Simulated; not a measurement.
**C₄H₉ClFInO: single points with varied inputs**

How do the results and run time of C₄H₉ClFInO respond when the settings are drawn wide?

The runs use an electronic-structure code, Gaussian basis; the settings change from run to run.

### 1 The relaxed structure

The geometry comes from an earlier relaxation with PBE0-D4 in a triple-zeta def2 set; it is a stationary point, not always the lowest conformer. In takes a core potential in def2 sets; no spin-orbit term is included.

17 atoms, charge 0, spin multiplicity 1.

Atoms are counted from 1 here; the program's logs count them from 0.

Bond lengths: C1–C2 1.522 Å, C1–H9 1.092 Å, C1–H10 1.092 Å, C1–H11 1.096 Å, C2–C3 1.522 Å, C2–C4 1.522 Å, C2–O5 1.427 Å, C3–H12 1.092 Å, C3–H13 1.092 Å, C3–H14 1.096 Å, C4–H15 1.091 Å, C4–H16 1.092 Å, C4–H17 1.091 Å, O5–In6 1.956 Å, In6–F7 1.932 Å, In6–Cl8 2.303 Å. Angles: C2–C1–H9 110.2°, C2–C1–H10 111.4°, C2–C1–H11 110.9°, H9–C1–H10 108.4°, H9–C1–H11 108.8°, H10–C1–H11 107.2°, C1–C2–C3 110.7°, C1–C2–C4 110.5°, C1–C2–O5 110.0°, C3–C2–C4 110.5°, C3–C2–O5 110.0°, C4–C2–O5 105.0°, C2–C3–H12 110.2°, C2–C3–H13 111.4°, C2–C3–H14 110.9°, H12–C3–H13 108.4°, H12–C3–H14 108.8°, H13–C3–H14 107.2° and more.

Geometry (Å):

```xyz
17

C    -0.2584   -1.3913   -0.4065
C    -0.3245   -0.0336    0.2778
C    -0.7742    1.0406   -0.7019
C    -1.2597   -0.0863    1.4778
O     0.9522    0.3036    0.8194
In    2.5494    0.5012   -0.2920
F     4.1604    0.9676    0.6672
Cl    2.8108    0.2635   -2.5681
H     0.1077   -2.1474    0.2915
H    -1.2411   -1.7033   -0.7674
H     0.4101   -1.3588   -1.2746
H    -0.7772    2.0178   -0.2142
H    -1.7802    0.8406   -1.0780
H    -0.1061    1.0815   -1.5700
H    -0.9142   -0.8372    2.1904
H    -2.2756   -0.3399    1.1666
H    -1.2792    0.8815    1.9818
```

### 2 wB97/def2-SVP

Options: charge -1, multiplicity 2, restricted open-shell orbitals, a grid of angular degree 11, the search for lower states set to full.

Input file in.yaml:

```yaml
crystal:
  periodic: [false, false, false]
  atoms:
    - {symbol: C, position_ang: [-0.258383, -1.391293, -0.406463]}
    - {symbol: C, position_ang: [-0.324529, -0.033570, 0.277752]}
    - {symbol: C, position_ang: [-0.774250, 1.040613, -0.701883]}
    - {symbol: C, position_ang: [-1.259701, -0.086343, 1.477811]}
    - {symbol: O, position_ang: [0.952196, 0.303576, 0.819409]}
    - {symbol: In, position_ang: [2.549440, 0.501221, -0.292028]}
    - {symbol: F, position_ang: [4.160446, 0.967550, 0.667239]}
    - {symbol: Cl, position_ang: [2.810807, 0.263526, -2.568107]}
    - {symbol: H, position_ang: [0.107659, -2.147379, 0.291514]}
    - {symbol: H, position_ang: [-1.241139, -1.703312, -0.767378]}
    - {symbol: H, position_ang: [0.410097, -1.358801, -1.274556]}
    - {symbol: H, position_ang: [-0.777243, 2.017784, -0.214152]}
    - {symbol: H, position_ang: [-1.780203, 0.840561, -1.078013]}
    - {symbol: H, position_ang: [-0.106126, 1.081466, -1.569971]}
    - {symbol: H, position_ang: [-0.914204, -0.837199, 2.190442]}
    - {symbol: H, position_ang: [-2.275629, -0.339886, 1.166630]}
    - {symbol: H, position_ang: [-1.279237, 0.881465, 1.981775]}
basis:
  gaussian: {orbitals: def2-SVP, final_grid: {core_spheres: 5, valence_spheres: 4, degree: 11}}
total_charge: -1
magnetization: {spin_polarized: false, initial_magnetization: 1}
hamiltonian: {xc: {name: wB97}}
scf: {lower_state_search: full}
```

Started as:

```
dft run in.yaml --threads 2 --pin off --events-out ev --progress --plain --max-ram 20480MiB --backend cpu
```

The program printed (excerpt; [...] marks lines left out):

```text
Functional definition: wB97
  name "wB97"
  cite "Chai & Head-Gordon, J. Chem. Phys. 128, 084106 (2008) doi:10.1063/1.2834918"
  cite "Becke, J. Chem. Phys. 107, 8554 (1997) doi:10.1063/1.475007"
[...]
  # The coefficients of nought are those of the uniform gas.
[...]
      + integral(e_c_pw_opposite_spin*poly(b97_u_opposite, 1, cos1, cos2, cos3, cos4))
1956 factors; their error is unknown
598 factors; integrals over basis functions are off by at most 1.4e-5 eV
[...]
mean field -26746.98582507 eV, -982.9335993132 hartree, gradient 3.9e-5 eV, S^2 0.750000; 10 other end points of the search recorded, 0 dependent functions left out
reference -26746.98581519 eV, -982.9335989500 hartree; 45, 44 occupied and 128, 129 virtual orbitals, 1956 factors
Total energy: -26746.98581519 eV, -982.9335989500 hartree
```

Run time: 50 s. Hardware: 2 threads, shared host.

### 3 PBE0/def2-SVPD

in.yaml, as its differences from that of step 2:

```diff
@@ -21,6 +21,4 @@
 basis:
-  gaussian: {orbitals: def2-SVP, final_grid: {core_spheres: 5, valence_spheres: 4, degree: 11}}
-total_charge: -1
-magnetization: {spin_polarized: false, initial_magnetization: 1}
-hamiltonian: {xc: {name: wB97}}
-scf: {lower_state_search: full}
+  gaussian: {orbitals: def2-SVPD}
+hamiltonian: {xc: {name: PBE0}}
+output: {forces: true}
```

Launched as before.

The program printed (excerpt; [...] marks lines left out):

```text
Functional definition: PBE0
  name "PBE0"
  cite "Adamo & Barone, J. Chem. Phys. 110, 6158 (1999) doi:10.1063/1.478522"
  cite "Perdew, Burke & Ernzerhof, Phys. Rev. Lett. 77, 3865 (1996) doi:10.1103/PhysRevLett.77.3865"
  parent pbe
[...]
2632 factors; integrals over basis functions are off by at most 9.3e-4 eV
[...]
mean field -26733.88448234 eV, -982.4521338481 hartree, gradient 5.2e-5 eV, S^2 0.000000; 0 other end points of the search recorded, 0 dependent functions left out
[...]
reference -26733.88453245 eV, -982.4521356899 hartree; 44, 44 occupied and 213, 213 virtual orbitals, 2632 factors
Total energy: -26733.88453245 eV, -982.4521356899 hartree
Atom 0 at    -0.258383    -1.391293    -0.406463 Å, force     0.045366     0.076422     0.046653 eV/Å
Atom 1 at    -0.324529    -0.033570     0.277752 Å, force     0.082308     0.026148     0.076569 eV/Å
[...]
Atom 7 at     2.810807     0.263526    -2.568107 Å, force     0.063790    -0.057298    -0.553921 eV/Å
Atom 8 at     0.107659    -2.147379     0.291514 Å, force     0.067316    -0.151957     0.136899 eV/Å
Atom 9 at    -1.241139    -1.703312    -0.767378 Å, force    -0.205054    -0.068096    -0.079955 eV/Å
Atom 10 at     0.410097    -1.358801    -1.274556 Å, force     0.121328    -0.000739    -0.165754 eV/Å
Atom 11 at    -0.777243     2.017784    -0.214152 Å, force    -0.006039     0.193661     0.095286 eV/Å
Atom 12 at    -1.780203     0.840561    -1.078013 Å, force    -0.211024    -0.040510    -0.083137 eV/Å
Atom 13 at    -0.106126     1.081466    -1.569971 Å, force     0.118194     0.010627    -0.166820 eV/Å
Atom 14 at    -0.914204    -0.837199     2.190442 Å, force     0.063572    -0.151302     0.148190 eV/Å
Atom 15 at    -2.275629    -0.339886     1.166630 Å, force    -0.212755    -0.051755    -0.055031 eV/Å
Atom 16 at    -1.279237     0.881465     1.981775 Å, force    -0.009207     0.193460     0.106083 eV/Å
Dipole moment:    -0.705528    -0.163548    -0.112642 e Å
```

It took 20 s on 2 threads, shared host; peak memory 1.3 GiB.

Largest force 0.590 eV/Å, dipole 3.52 D.

### 4 RPA/def2-TZVPP

Options: charge +1, multiplicity 2, density fitting with def2-universal-jkfit.

in.yaml, as its differences from that of step 3:

```diff
@@ -21,4 +21,6 @@
 basis:
-  gaussian: {orbitals: def2-SVPD}
-hamiltonian: {xc: {name: PBE0}}
-output: {forces: true}
+  gaussian: {orbitals: def2-TZVPP, fitting: {mean_field: def2-universal-jkfit}}
+total_charge: 1
+magnetization: {spin_polarized: true, initial_magnetization: 1}
+hamiltonian: {xc: {name: PBE}}
+correlation: {method: rpa}
```

Started as:

```
dft run in.yaml --threads 2 --pin off --events-out ev --progress --plain --max-ram 20480MiB --backend cuda --devices 0, --max-vram 18GiB
```

The program printed (excerpt; [...] marks lines left out):

```text
Functional definition: PBE
  name "PBE"
  cite "Perdew, Burke & Ernzerhof, Phys. Rev. Lett. 77, 3865 (1996) doi:10.1103/PhysRevLett.77.3865"
  parent pbe
[...]
962 factors; integrals over basis functions are off by at most 1.6e0 eV
[...]
mean field -26736.82131254 eV, -982.5600603676 hartree, gradient 1.7e-6 eV, S^2 0.752553; 11 other end points of the search recorded, 0 dependent functions left out
15 core orbitals not correlated: weight in the atoms' cores, before any rotation towards them, 1.000 or more for the frozen orbitals, at most 0.000 for the correlated occupied ones
reference -26652.83405184 eV, -979.4735854653 hartree; 29, 28 occupied and 360, 361 virtual orbitals, 962 factors
Total energy: -26723.96841963 eV, -982.0877252649 hartree
```

Wall time 23 s (1 × H100 (card shared with other runs) with 2 threads, shared host); peak host memory 1.5 GiB.

⟨S²⟩ 0.753.

### 5 wB97X-V/def2-SVPD

Set apart from the defaults: atoms shaken by 0.03 Å.

Input file in.yaml:

```yaml
crystal:
  periodic: [false, false, false]
  atoms:
    - {symbol: C, position_ang: [-0.276039, -1.399053, -0.403981]}
    - {symbol: C, position_ang: [-0.317785, -0.055139, 0.257906]}
    - {symbol: C, position_ang: [-0.728848, 0.982654, -0.657838]}
    - {symbol: C, position_ang: [-1.259842, -0.021974, 1.475525]}
    - {symbol: O, position_ang: [0.949701, 0.302416, 0.774733]}
    - {symbol: In, position_ang: [2.529815, 0.491224, -0.314106]}
    - {symbol: F, position_ang: [4.083511, 0.984807, 0.673252]}
    - {symbol: Cl, position_ang: [2.833224, 0.291029, -2.577154]}
    - {symbol: H, position_ang: [0.110692, -2.122013, 0.288646]}
    - {symbol: H, position_ang: [-1.225556, -1.684551, -0.788733]}
    - {symbol: H, position_ang: [0.373371, -1.383474, -1.322239]}
    - {symbol: H, position_ang: [-0.767822, 2.042531, -0.228674]}
    - {symbol: H, position_ang: [-1.748568, 0.845872, -1.105421]}
    - {symbol: H, position_ang: [-0.132731, 1.059432, -1.603149]}
    - {symbol: H, position_ang: [-0.943541, -0.828986, 2.205646]}
    - {symbol: H, position_ang: [-2.218355, -0.321616, 1.184008]}
    - {symbol: H, position_ang: [-1.305647, 0.829494, 2.003270]}
basis:
  gaussian: {orbitals: def2-SVPD}
hamiltonian: {xc: {name: wB97X-V}}
```

Started as:

```
dft run in.yaml --threads 2 --pin off --events-out ev --progress --plain --max-ram 20480MiB --backend cpu
```

The program printed (excerpt; [...] marks lines left out):

```text
Functional definition: wB97X-V
  name "wB97X-V"
  cite "Mardirossian & Head-Gordon, Phys. Chem. Chem. Phys. 16, 9904 (2014) doi:10.1039/C3CP54374A"
  cite "Becke, J. Chem. Phys. 107, 8554 (1997) doi:10.1063/1.475007"
  cite "Vydrov & Van Voorhis, J. Chem. Phys. 133, 244103 (2010) doi:10.1063/1.3521275"
[...]
      + integral(e_c_pw_opposite_spin*poly(b97_u_opposite, cos0, cos1)) + vv10(b, c)
2264 factors; their error is unknown
839 factors; integrals over basis functions are off by at most 2.0e-5 eV
[...]
mean field -26742.35362653 eV, -982.7633691565 hartree, gradient 3.3e-5 eV, S^2 0.000000; 0 other end points of the search recorded, 0 dependent functions left out
reference -26742.35362331 eV, -982.7633690383 hartree; 44, 44 occupied and 213, 213 virtual orbitals, 2264 factors
Total energy: -26742.35362331 eV, -982.7633690383 hartree
```

It took 27 s on 2 threads, shared host; peak memory 1.3 GiB.

### 6 PBE0/STO-3G

This run has charge +1, multiplicity 2, restricted open-shell orbitals, relativity set to none.

Input file in.yaml:

```yaml
crystal:
  periodic: [false, false, false]
  atoms:
    - {symbol: C, position_ang: [-0.258383, -1.391293, -0.406463]}
    - {symbol: C, position_ang: [-0.324529, -0.033570, 0.277752]}
    - {symbol: C, position_ang: [-0.774250, 1.040613, -0.701883]}
    - {symbol: C, position_ang: [-1.259701, -0.086343, 1.477811]}
    - {symbol: O, position_ang: [0.952196, 0.303576, 0.819409]}
    - {symbol: In, position_ang: [2.549440, 0.501221, -0.292028]}
    - {symbol: F, position_ang: [4.160446, 0.967550, 0.667239]}
    - {symbol: Cl, position_ang: [2.810807, 0.263526, -2.568107]}
    - {symbol: H, position_ang: [0.107659, -2.147379, 0.291514]}
    - {symbol: H, position_ang: [-1.241139, -1.703312, -0.767378]}
    - {symbol: H, position_ang: [0.410097, -1.358801, -1.274556]}
    - {symbol: H, position_ang: [-0.777243, 2.017784, -0.214152]}
    - {symbol: H, position_ang: [-1.780203, 0.840561, -1.078013]}
    - {symbol: H, position_ang: [-0.106126, 1.081466, -1.569971]}
    - {symbol: H, position_ang: [-0.914204, -0.837199, 2.190442]}
    - {symbol: H, position_ang: [-2.275629, -0.339886, 1.166630]}
    - {symbol: H, position_ang: [-1.279237, 0.881465, 1.981775]}
basis:
  gaussian: {orbitals: STO-3G}
total_charge: 1
magnetization: {spin_polarized: false, initial_magnetization: 1}
hamiltonian: {xc: {name: PBE0}, pseudopotentials: {relativity: none}}
output: {forces: true}
```

The command is unchanged.

The program printed (excerpt; [...] marks lines left out):

```text
Functional definition: PBE0
  name "PBE0"
  cite "Adamo & Barone, J. Chem. Phys. 110, 6158 (1999) doi:10.1063/1.478522"
  cite "Perdew, Burke & Ernzerhof, Phys. Rev. Lett. 77, 3865 (1996) doi:10.1103/PhysRevLett.77.3865"
  parent pbe
[...]
1035 factors; integrals over basis functions are off by at most 3.8e-5 eV
[...]
mean field -175996.38013766 eV, -6467.7476754280 hartree, gradient 2.1e-6 eV, S^2 0.750000; 8 other end points of the search recorded, 0 dependent functions left out
[...]
reference -175996.38016089 eV, -6467.7476762817 hartree; 58, 57 occupied and 17, 18 virtual orbitals, 1035 factors
Total energy: -175996.38016089 eV, -6467.7476762817 hartree
Atom 0 at    -0.258383    -1.391293    -0.406463 Å, force     0.914072    -1.155941    -0.674073 eV/Å
Atom 1 at    -0.324529    -0.033570     0.277752 Å, force    -2.206425    -0.409286     0.579329 eV/Å
[...]
Atom 7 at     2.810807     0.263526    -2.568107 Å, force    -0.384537     0.081279     1.262509 eV/Å
Atom 8 at     0.107659    -2.147379     0.291514 Å, force     0.010314    -0.259956     0.176452 eV/Å
Atom 9 at    -1.241139    -1.703312    -0.767378 Å, force    -0.317474     0.176008     0.066729 eV/Å
Atom 10 at     0.410097    -1.358801    -1.274556 Å, force     0.132509    -0.032592    -0.239388 eV/Å
Atom 11 at    -0.777243     2.017784    -0.214152 Å, force    -0.103874     0.276562     0.112442 eV/Å
Atom 12 at    -1.780203     0.840561    -1.078013 Å, force    -0.223750    -0.270378     0.122067 eV/Å
Atom 13 at    -0.106126     1.081466    -1.569971 Å, force     0.118977     0.026158    -0.244937 eV/Å
Atom 14 at    -0.914204    -0.837199     2.190442 Å, force     0.024195    -0.217211     0.171362 eV/Å
Atom 15 at    -2.275629    -0.339886     1.166630 Å, force    -0.150526    -0.044292    -0.100802 eV/Å
Atom 16 at    -1.279237     0.881465     1.981775 Å, force    -0.072785     0.241377     0.115572 eV/Å
Dipole moment:    -0.799422    -0.078485     0.699241 e Å
```

Run time: 22 s. Hardware: 2 threads, shared host.

Largest force 2.620 eV/Å.

### 7 wB97/def2-SVPD

in.yaml, as its differences from that of step 6:

```diff
@@ -21,6 +21,4 @@
 basis:
-  gaussian: {orbitals: STO-3G}
-total_charge: 1
-magnetization: {spin_polarized: false, initial_magnetization: 1}
-hamiltonian: {xc: {name: PBE0}, pseudopotentials: {relativity: none}}
+  gaussian: {orbitals: def2-SVPD}
+hamiltonian: {xc: {name: wB97}}
 output: {forces: true}
```

Launched as before.

The program printed (excerpt; [...] marks lines left out):

```text
Functional definition: wB97
  name "wB97"
  cite "Chai & Head-Gordon, J. Chem. Phys. 128, 084106 (2008) doi:10.1063/1.2834918"
  cite "Becke, J. Chem. Phys. 107, 8554 (1997) doi:10.1063/1.475007"
[...]
  # The coefficients of nought are those of the uniform gas.
[...]
      + integral(e_c_pw_opposite_spin*poly(b97_u_opposite, 1, cos1, cos2, cos3, cos4))
2251 factors; their error is unknown
1045 factors; integrals over basis functions are off by at most 3.8e-5 eV
[...]
mean field -26747.76015646 eV, -982.9620554671 hartree, gradient 6.5e-5 eV, S^2 0.000000; 0 other end points of the search recorded, 0 dependent functions left out
[...]
reference -26747.76013865 eV, -982.9620548125 hartree; 44, 44 occupied and 213, 213 virtual orbitals, 2251 factors
Total energy: -26747.76013865 eV, -982.9620548125 hartree
[...]
Atom 7 at     2.810807     0.263526    -2.568107 Å, force    -0.006875    -0.036923    -0.280388 eV/Å
Atom 8 at     0.107659    -2.147379     0.291514 Å, force     0.094190    -0.196034     0.190693 eV/Å
Atom 9 at    -1.241139    -1.703312    -0.767378 Å, force    -0.269396    -0.072908    -0.097329 eV/Å
Atom 10 at     0.410097    -1.358801    -1.274556 Å, force     0.170184    -0.003548    -0.240336 eV/Å
Atom 11 at    -0.777243     2.017784    -0.214152 Å, force    -0.001811     0.255761     0.136176 eV/Å
Atom 12 at    -1.780203     0.840561    -1.078013 Å, force    -0.271037    -0.066019    -0.098237 eV/Å
Atom 13 at    -0.106126     1.081466    -1.569971 Å, force     0.165699     0.015470    -0.242019 eV/Å
Atom 14 at    -0.914204    -0.837199     2.190442 Å, force     0.096289    -0.201474     0.187072 eV/Å
Atom 15 at    -2.275629    -0.339886     1.166630 Å, force    -0.289387    -0.070702    -0.076849 eV/Å
Atom 16 at    -1.279237     0.881465     1.981775 Å, force    -0.001162     0.259971     0.130690 eV/Å
Dipole moment:    -0.686201    -0.159631    -0.114775 e Å
```

It took 26 s on 2 threads, shared host; peak memory 1 GiB.

Largest force 0.574 eV/Å, dipole 3.43 D.

### 8 r2SCAN50/def2-TZVP

Options: coordinates scaled by 1.12, D3(BJ) dispersion, the search for lower states set to light.

Input file in.yaml:

```yaml
crystal:
  periodic: [false, false, false]
  atoms:
    - {symbol: C, position_ang: [-0.289389, -1.558248, -0.455239]}
    - {symbol: C, position_ang: [-0.363473, -0.037598, 0.311082]}
    - {symbol: C, position_ang: [-0.867160, 1.165487, -0.786109]}
    - {symbol: C, position_ang: [-1.410865, -0.096704, 1.655148]}
    - {symbol: O, position_ang: [1.066459, 0.340005, 0.917738]}
    - {symbol: In, position_ang: [2.855373, 0.561368, -0.327071]}
    - {symbol: F, position_ang: [4.659700, 1.083656, 0.747307]}
    - {symbol: Cl, position_ang: [3.148104, 0.295149, -2.876280]}
    - {symbol: H, position_ang: [0.120578, -2.405065, 0.326495]}
    - {symbol: H, position_ang: [-1.390076, -1.907709, -0.859464]}
    - {symbol: H, position_ang: [0.459309, -1.521857, -1.427502]}
    - {symbol: H, position_ang: [-0.870512, 2.259918, -0.239850]}
    - {symbol: H, position_ang: [-1.993827, 0.941429, -1.207374]}
    - {symbol: H, position_ang: [-0.118861, 1.211242, -1.758368]}
    - {symbol: H, position_ang: [-1.023909, -0.937663, 2.453295]}
    - {symbol: H, position_ang: [-2.548704, -0.380672, 1.306625]}
    - {symbol: H, position_ang: [-1.432746, 0.987240, 2.219588]}
basis:
  gaussian: {orbitals: def2-TZVP}
hamiltonian: {xc: {name: r2SCAN50}, dispersion: d3bj}
scf: {lower_state_search: light}
output: {forces: true}
```

Launched as before.

The program printed (excerpt; [...] marks lines left out):

```text
Warning: the engine holds no damping parameters fitted to this dispersion correction and functional, so the run takes those fitted to r2scan50 beside the three-body term, which d3bj leaves out (hamiltonian.dispersion, under Limitations)
Functional definition: r2SCAN50
  name "r2SCAN50"
  cite "Bursch, Neugebauer, Ehlert & Grimme, J. Chem. Phys. 156, 134105 (2022) doi:10.1063/5.0086040"
  cite "Furness, Kaplan, Ning, Perdew & Sun, J. Phys. Chem. Lett. 11, 8208 (2020) doi:10.1021/acs.jpclett.0c02405"
  cite "Furness, Kaplan, Ning, Perdew & Sun, J. Phys. Chem. Lett. 11, 9248 (2020) doi:10.1021/acs.jpclett.0c03077"
  parent r2scan
[...]
2446 factors; their error is unknown
[...]
mean field -26748.57179258 eV, -982.9918825440 hartree, gradient 3.6e-5 eV, S^2 0.000000; 0 other end points of the search recorded, 0 dependent functions left out
[...]
reference -26748.57180602 eV, -982.9918830380 hartree; 44, 44 occupied and 283, 283 virtual orbitals, 2446 factors
[...]
Atom 6 at     4.659700     1.083656     0.747307 Å, force    -3.004558    -0.872549    -1.810438 eV/Å
Atom 7 at     3.148104     0.295149    -2.876280 Å, force    -0.351736     0.271812     2.686989 eV/Å
Atom 8 at     0.120578    -2.405065     0.326495 Å, force    -1.156385     2.510791    -2.167275 eV/Å
Atom 9 at    -1.390076    -1.907709    -0.859464 Å, force     3.078726     1.137278     1.217473 eV/Å
Atom 10 at     0.459309    -1.521857    -1.427502 Å, force    -2.064362     0.019144     2.751555 eV/Å
Atom 11 at    -0.870512     2.259918    -0.239850 Å, force     0.056442    -3.187020    -1.476065 eV/Å
Atom 12 at    -1.993827     0.941429    -1.207374 Å, force     3.211129     0.504560     1.299706 eV/Å
Atom 13 at    -0.118861     1.211242    -1.758368 Å, force    -2.019838    -0.216797     2.777038 eV/Å
Atom 14 at    -1.023909    -0.937663     2.453295 Å, force    -1.023593     2.398948    -2.377053 eV/Å
Atom 15 at    -2.548704    -0.380672     1.306625 Å, force     3.318109     0.802223     0.803173 eV/Å
Atom 16 at    -1.432746     0.987240     2.219588 Å, force     0.141038    -3.082964    -1.711713 eV/Å
Dipole moment:    -0.930875    -0.206645    -0.076129 e Å
```

It took 25 s on 2 threads, shared host; peak memory 1.6 GiB.

Largest force 3.615 eV/Å, dipole 4.59 D.

(Part 1 of 2 ends here.)

Hardware used for the timed runs behind this: 2 threads (processor not recorded), plus one NVIDIA H100 GPU for one of the runs. Some GPUs were shared, and the program was a development build.
